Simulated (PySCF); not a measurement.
**KLi (Lithium Potassium): levels of theory compared**

Wanted: a comparison of 6 runs (M06-2X/STO-6G, PBE/STO-6G, UMP2/STO-6G, CCSDTQ/STO-6G, NEVPT2(12,8)/STO-6G, NEVPT2(2,2)/STO-6G) of KLi (Lithium Potassium). Input form: a Python script.

Program for the calculation: PySCF 2.14.0.

1 further run of the same task is left out (set aside as unsound or not needed).

## 1. Starting point

KLi: 2 atoms, total charge 0, spin state singlet. SMILES: `[Li][K]`. The Li1–K2 distance was set to 3.924 Å, away from the relaxed value.

Bond lengths: Li1–K2 3.924 Å.

## 2. A single-point energy at M06-2X/STO-6G (run 1)

Contents of run.py:

```python
from pyscf import gto, dft

mol = gto.M(
    atom='Li 0.000000 0.000000 -0.654000; K 0.000000 0.000000 3.270000',
    verbose=3,
    charge=0,
    max_memory=1860,
    basis='sto-6g',
)

mf = dft.RKS(mol, xc='m06-2x')
mf.grids.level = 5
mf.conv_tol = 1e-10
mf.kernel()
if not mf.converged:
    mf = mf.newton().run(mf.mo_coeff, mf.mo_occ)

e_final = mf.e_tot
print('Final energy', e_final)
```

Started as:

```
OMP_NUM_THREADS=1 python run.py
```

Output:

```text
converged SCF energy = -605.375950491364
Final energy -605.3759504913643
```

Wall time 1.1 s (1 thread of AMD EPYC 9R45 (Zen 5), shared host); peak memory 0.18 GiB.

## 3. A single-point energy at PBE/STO-6G (run 2)

Contents of input.py:

```python
from pyscf import gto, dft

mol = gto.M(
    atom='''
Li       0.000000       0.000000      -0.654000
K        0.000000       0.000000       3.270000
''',
    max_memory=1860,
    charge=0,
    basis='sto-6g',
    verbose=4,
)

myscf = dft.RKS(mol)
myscf.xc = 'pbe'
myscf.grids.level = 5
myscf.conv_tol = 1e-10
myscf.kernel()
if not myscf.converged:
    myscf = myscf.newton().run(myscf.mo_coeff, myscf.mo_occ)

etot = myscf.e_tot
print('E(%s) = %.9f' % ('PBE', etot))
```

Started as:

```
OMP_NUM_THREADS=1 python input.py
```

Output:

```text
PySCF version 2.14.0

[INPUT] num. atoms = 2
[INPUT] num. electrons = 22
[INPUT] charge = 0
[INPUT] spin (= nelec alpha-beta = 2S) = 0
[INPUT] symmetry False subgroup None
[INPUT] Mole.unit = angstrom
[INPUT] Symbol           X                Y                Z      unit          X                Y                Z       unit  Magmom
[INPUT]  1 Li     0.000000000000   0.000000000000  -0.654000000000 AA    0.000000000000   0.000000000000  -1.235880885466 Bohr   0.0
[INPUT]  2 K      0.000000000000   0.000000000000   3.270000000000 AA    0.000000000000   0.000000000000   6.179404427328 Bohr   0.0

nuclear repulsion = 7.68682492926605
number of shells = 10
number of NR pGTOs = 108
number of NR cGTOs = 18
basis = sto-6g
ecp = {}

******** <class 'pyscf.dft.rks.RKS'> ********
method = RKS
initial guess = minao
damping factor = 0
level_shift factor = 0
DIIS = <class 'pyscf.scf.diis.CDIIS'>
diis_start_cycle = 1
diis_space = 8
diis_damp = 0
SCF conv_tol = 1e-10
SCF conv_tol_grad = None
SCF max_cycles = 50
direct_scf = True
direct_scf_tol = 1e-13
XC library pyscf.dft.libxc version 7.0.0
    S. Lehtola, C. Steigemann, M. J.T. Oliveira, and M. A.L. Marques.,  SoftwareX 7, 1–5 (2018)
XC functionals = pbe
    J. P. Perdew, K. Burke, and M. Ernzerhof.,  Phys. Rev. Lett. 77, 3865 (1996)
    J. P. Perdew, K. Burke, and M. Ernzerhof.,  Phys. Rev. Lett. 78, 1396 (1997)
    J. P. Perdew, K. Burke, and M. Ernzerhof.,  Phys. Rev. Lett. 77, 3865 (1996)
    J. P. Perdew, K. Burke, and M. Ernzerhof.,  Phys. Rev. Lett. 78, 1396 (1997)
radial grids:
    Treutler-Ahlrichs [JCP 102, 346 (1995); DOI:10.1063/1.469408] (M4) radial grids

becke partition: Becke, JCP 88, 2547 (1988); DOI:10.1063/1.454033
pruning grids: <function nwchem_prune>
grids dens level: 5
symmetrized grids: False
atomic radii adjust function: <function treutler_atomic_radii_adjust>
small_rho_cutoff = 0
Set gradient conv threshold to 1e-05
Initial guess from minao.
tot grids = 84728
init E= -604.840183143825
  HOMO = -0.126212185115819  LUMO = -0.0617244166217029  gap/eV = 1.75480
cycle= 1 E= -605.144168224286  delta_E= -0.304  |g|= 0.11  |ddm|= 1.31
  HOMO = -0.0322162086400577  LUMO = 0.022944238248605  gap/eV = 1.50099
cycle= 2 E= -604.966773232337  delta_E= 0.177  |g|= 0.31  |ddm|= 2.91
  HOMO = -0.0303277269203096  LUMO = 0.0131130869233871  gap/eV = 1.18208
cycle= 3 E= -605.153310935363  delta_E= -0.187  |g|= 0.0669  |ddm|= 2.74
  HOMO = -0.032939103492883  LUMO = 0.0107343478645102  gap/eV = 1.18842
cycle= 4 E= -605.161828524076  delta_E= -0.00852  |g|= 0.0206  |ddm|= 0.655
  HOMO = -0.0322468908237496  LUMO = 0.00878572158567248  gap/eV = 1.11655
cycle= 5 E= -605.162619505105  delta_E= -0.000791  |g|= 0.00334  |ddm|= 0.131
  HOMO = -0.0334784478473268  LUMO = 0.00786650059589944  gap/eV = 1.12505
cycle= 6 E= -605.1626427877  delta_E= -2.33e-05  |g|= 0.000487  |ddm|= 0.0255
  HOMO = -0.0335831387636724  LUMO = 0.00773958266793492  gap/eV = 1.12445
cycle= 7 E= -605.162642842197  delta_E= -5.45e-08  |g|= 0.000388  |ddm|= 0.001
  HOMO = -0.0336190707059842  LUMO = 0.00771894754303601  gap/eV = 1.12486
cycle= 8 E= -605.162643088428  delta_E= -2.46e-07  |g|= 0.000109  |ddm|= 0.0021
  HOMO = -0.0336216786088935  LUMO = 0.0077199576914749  gap/eV = 1.12496
cycle= 9 E= -605.162643108769  delta_E= -2.03e-08  |g|= 1.18e-05  |ddm|= 0.000706
  HOMO = -0.0336221925854592  LUMO = 0.00771974012067275  gap/eV = 1.12497
cycle= 10 E= -605.162643109018  delta_E= -2.49e-10  |g|= 4.66e-07  |ddm|= 8.36e-05
  HOMO = -0.0336222208441896  LUMO = 0.00771972200120094  gap/eV = 1.12497
cycle= 11 E= -605.162643109018  delta_E= -5.68e-13  |g|= 2.05e-07  |ddm|= 1.92e-06
  HOMO = -0.0336222709602788  LUMO = 0.00771970733030602  gap/eV = 1.12497
Extra cycle  E= -605.162643109017  delta_E= 1.59e-12  |g|= 8.75e-07  |ddm|= 7.66e-06
converged SCF energy = -605.162643109017
E(PBE) = -605.162643109
```

It took 1 s on 1 thread of AMD EPYC 9R45 (Zen 5), shared host; peak memory 0.17 GiB.

Runs 3 to 5 aren't shown in full; the table further down has their settings and results.

## 4. A single-point energy at NEVPT2(2,2)/STO-6G (run 6)

Contents of run.py:

```python
import numpy
from pyscf import gto, scf, mp, mcscf, mrpt

mol = gto.Mole()
mol.atom = [
    ('Li', (0.000000, 0.000000, -0.654000)),
    ('K', (0.000000, 0.000000, 3.270000)),
]
mol.verbose = 3
mol.max_memory = 1860
mol.spin = 0
mol.basis = 'sto-6g'
mol.build()

calc0 = scf.RHF(mol)
calc0.conv_tol = 1e-10
calc0.kernel()
if not calc0.converged:
    calc0 = calc0.newton().run(calc0.mo_coeff, calc0.mo_occ)

pt = mp.MP2(scf.addons.convert_to_uhf(calc0)).run()
noons, natorbs = mcscf.addons.make_natural_orbitals(pt)
print('natural occupations', numpy.round(noons[:40], 4))
cas = mcscf.CASSCF(calc0, 2, 2)
cas.fix_spin_(ss=0.0)
cas.natorb = True
cas.kernel(natorbs)
e_pt2 = mrpt.NEVPT(cas).kernel()
e_final = cas.e_tot + e_pt2
print('E = %.10f Eh' % e_final)
```

Started as:

```
OMP_NUM_THREADS=1 python run.py
```

Output:

```text
converged SCF energy = -604.626873133417
E(UMP2) = -604.658469837308  E_corr = -0.0315967038906127
E(SCS-UMP2) = -604.661132793392  E_corr = -0.0342596599749328
natural occupations [2.     2.     2.     2.     2.     1.9999 1.9991 1.9968 1.9968 1.9968
 1.9361 0.0318 0.0113 0.0113 0.0092 0.0037 0.0037 0.0034]
CASSCF energy = -604.644575251855
CASCI E = -604.644575251855  E(CI) = -0.411407142913049  S^2 = 0.0000000
Sr    (-1)',   E = -0.00000000031296
Si    (+1)',   E = -0.00000000000089
Sijrs (0)  ,   E = -0.01175185493891
Sijr  (+1) ,   E = -0.00145370761560
Srsi  (-1) ,   E = -0.00075878740387
Srs   (-2) ,   E = -0.00377629359915
Sij   (+2) ,   E = -0.00004680367972
Sir   (0)' ,   E = -0.00067648259446
Nevpt2 Energy = -0.018463930145549
E = -604.6630391820 Eh
```

Wall time 0.5 s (1 thread of AMD EPYC 9R45 (Zen 5), shared host); peak memory 0.12 GiB.

## 5. Overview of the runs

```tsv
run	level	integration grid	frozen core orbitals	energy (Eh)	dipole moment (D) of the reference	HOMO energy (eV)	LUMO energy (eV)	wall time
1	M06-2X/STO-6G	5	–	-605.375950	5.53	-1.98	1.14	1.1 s
2	PBE/STO-6G	5	–	-605.162643	5.63	-0.91	0.21	1 s
3	UMP2/STO-6G	–	5	-604.655465	8.18	-2.72	3.73	0.48 s
4	CCSDTQ/STO-6G	–	5	-604.672272	8.30	-2.01	3.41	16 s
5	NEVPT2(12,8)/STO-6G	–	–	-604.662523	8.30	-2.01	3.41	1.1 s
6	NEVPT2(2,2)/STO-6G	–	–	-604.663039	8.30	-2.01	3.41	0.5 s
```

## 6. Results

```
                                    quantity          value
                         run 6: total energy  -604.66304 Eh
 run 6: dipole moment (Hartree–Fock density)         8.30 D
  run 6: HOMO energy (Hartree–Fock orbitals)       -2.01 eV
  run 6: LUMO energy (Hartree–Fock orbitals)        3.41 eV
run 6: HOMO–LUMO gap (Hartree–Fock orbitals)        5.42 eV
```

**Reading.** Totals of different functionals can't be ranked against each other. In runs 1, 2, 3, 4, 5, 6 the basis is minimal, so the values are rough. Spin contamination of the reference: run 3 ⟨S²⟩ = 0.66. Where it is this large, the reference is a mixture of spin states, and values that rest on it are in doubt. All runs together took 20 s, the longest 16 s.
